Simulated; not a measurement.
# FeNi3 (Fm-3m): convergence test of the k-point mesh, by script

Wanted for FeNi3 (Fm-3m): a convergence test of the k-point mesh.

All numbers are computed with an electronic-structure code, driven from Python. Level of theory: DFT PBEsol, plane waves, PAW.

## Step 1: The structure

It takes space group Fm-3m (No. 225, cubic). The conventional cell has a = 5.581 Å, b = 5.581 Å, c = 5.581 Å, α = 90.00°, β = 90.00°, γ = 90.00°. Fe (site symmetry m-3m) has 8 Ni at 2.42 Å as nearest neighbours. Ni (site symmetry -43m) has 4 Fe at 2.42 Å and 4 Ni at 2.42 Å as nearest neighbours. Around Ni (site symmetry m-3m) lie 8 Ni at 2.42 Å.

No structure file is read: the coordinates are typed or built in the script.

## Step 2: The code

kconv_feni3.py

```python
# -*- coding: utf-8 -*-
'''Convergence of FeNi3 with the k-point mesh.'''

import argparse

import dft as az
import matplotlib.pyplot as plt

parser = argparse.ArgumentParser(description='Convergence of FeNi3 with the k-point mesh.')
parser.add_argument('--functional', default='pbesol', help='exchange-correlation functional')
parser.add_argument('--ecut', type=float, required=True, help='basis')
parser.add_argument('--filling', required=True, help='how the bands are filled')
parser.add_argument('--tolerance', type=float, default=1e-08, help='SCF control')
args = parser.parse_args()

feni3 = (
    az.Lattice.from_parameters(3.946179, 3.946179, 3.946179, alpha=60.0, beta=60.0, gamma=60.0)
    .atom('Fe', [0.0, 0.0, 0.0])
    .atom('Ni', [0.75, 0.75, 0.75])
    .atom('Ni', [0.25, 0.25, 0.25])
    .atom('Ni', [0.5, 0.5, 0.5])
    .moments(Fe=2.4, Ni=1.0)
)

setup = feni3.calculation()
setup = setup.functional(args.functional)
setup = setup.basis(args.ecut)
setup = setup.occupations(args.filling)
setup = setup.spin(az.SpinTreatment.COLLINEAR)
setup = setup.scf(tolerance=args.tolerance)
setup = setup.stress()

rows = []
for value in [0.9, 0.7, 0.55, 0.45, 0.35]:
    rep = setup.kpoints(spacing=value).run().report
    rows.append((value, rep['free_energy_ev'] / len(rep['lattice']['sites']), rep['n_iterations'], sum(rep['stress_gpa'][i][i] for i in range(3)) / 3, rep['magnetization_mub'], rep['n_kpoints']))

print('spacing (1/A)   F/atom (eV)    iterations       P (GPa)  moment (muB)      k-points')
for row in rows:
    print(f'{str(row[0]):>12s}  {row[1]:12.5f}  {row[2]:12d}  {row[3]:12.3f}  {row[4]:12.3f}  {row[5]:12d}')

# the last row is the reference
for row in rows[:-1]:
    shift = 1000 * (row[1] - rows[-1][1])
    print(f'{row[0]}: {shift:+.2f} meV/atom' + ('  (within 1 meV)' if abs(shift) < 1 else ''))
plt.figure(figsize=(4.5, 3))
plt.plot([str(row[0]) for row in rows], [1000 * (row[1] - rows[-1][1]) for row in rows], 'o-')
plt.xlabel('spacing (1/A)')
plt.ylabel('F - F(last) (meV/atom)')
plt.tight_layout()
plt.savefig('kconv.png', dpi=100)
```

## Step 3: The calls as engine input

The package turns the script's settings into the engine's input (first run):

```yaml
crystal:
  lattice:
    a: 3.946179
    b: 3.946179
    c: 3.946179
    alpha: 60.0
    beta: 60.0
    gamma: 60.0
  atoms:
    - { symbol: Fe, position: [0.0, 0.0, 0.0] }
    - { symbol: Ni, position: [0.75, 0.75, 0.75] }
    - { symbol: Ni, position: [0.25, 0.25, 0.25] }
    - { symbol: Ni, position: [0.5, 0.5, 0.5] }
basis:
  ecutwfc: 450.0
kpoints:
  mp_grid:
    kspacing: 0.9
hamiltonian:
  xc: pbesol
magnetization:
  spin_polarized: true
  per_species:
    Fe: 2.4
    Ni: 1.0
scf:
  convergence:
    dr2_threshold: 1.0e-08
  occupations:
    method: fermi_dirac
output:
  stress: true
```

## Step 4: The run

Command:

```console
$ python kconv_feni3.py --ecut 450.0 --filling Fermi-Dirac
```

Output:

```text
DeckWarning: output.stress: scf.convergence.dr2_threshold = 1e-8 eV is looser than the 4e-10 eV advised for a printed stress (1e-10 eV for each atom of the cell: 4). What an SCF threshold leaves in a stress goes as its square root, and in the free energy as the threshold itself, and one threshold admits the most on a small cell: of the crystals measured, under no hybrid functional and no lock of [...]
spacing (1/A)   F/atom (eV)    iterations       P (GPa)  moment (muB)      k-points
         0.9   -5465.96179            15        -5.282         3.735             4
         0.7   -5465.96179            15        -5.282         3.735             4
        0.55   -5465.89885            16        -2.739         4.347             8
        0.45   -5465.92340            16        -3.175         4.353            10
        0.35   -5465.91671            17        -2.962         4.408            16
0.9: -45.08 meV/atom
0.7: -45.08 meV/atom
0.55: +17.86 meV/atom
0.45: -6.69 meV/atom
```

(Warnings from the package without file and line, shortened.)

It took 32 s on 1 thread of Arm Neoverse V2, shared host; peak memory 0.54 GiB.

## Step 5: Inputs of later runs

The engine's inputs for some of the other runs:

Run 2, against run 1:

```diff
@@ -18 +18 @@
-    kspacing: 0.9
+    kspacing: 0.7
```

Run 4, against run 1:

```diff
@@ -18 +18 @@
-    kspacing: 0.9
+    kspacing: 0.45
```

Run 5, against run 1:

```diff
@@ -18 +18 @@
-    kspacing: 0.9
+    kspacing: 0.35
```

## Step 6: Run by run

One row for each of the 5 runs:

```
run  k spacing  energy from run 5 (meV/atom)  pressure (GPa)  moment (μB/cell)  SCF cycles  CPU time (s)
  1        0.9                        -45.08           -5.28              3.74          15           3.9
  2        0.7                        -45.08           -5.28              3.74          15           3.8
  3       0.55                         17.86           -2.74              4.35          16             6
  4       0.45                         -6.69           -3.17              4.35          16           6.7
  5       0.35                          0.00           -2.96              4.41          17           9.7
```

Energies are free energies F = E - TS of the smeared occupations. 

## Step 7: Results

```
                              quantity           value
                         runs compared               5
       last run but one, from the last  -6.69 meV/atom
within 5 meV/atom of the last run from  no earlier run
```

In words: The last two runs still differ by 6.7 meV/atom, so the sweep hasn't reached convergence. The error takes both signs: k-point sampling isn't variational, and a metal's Fermi surface makes it slow. The overall sign of a collinear moment is arbitrary, and semilocal functionals can give small moments to compounds that are paramagnetic. A Fermi-Dirac width this large means warm electrons, whose thermal share enters the free energy. This cell is a computed structure, which may not be the phase found in nature. Shifts are counted from the finest mesh, which is itself no proven limit.
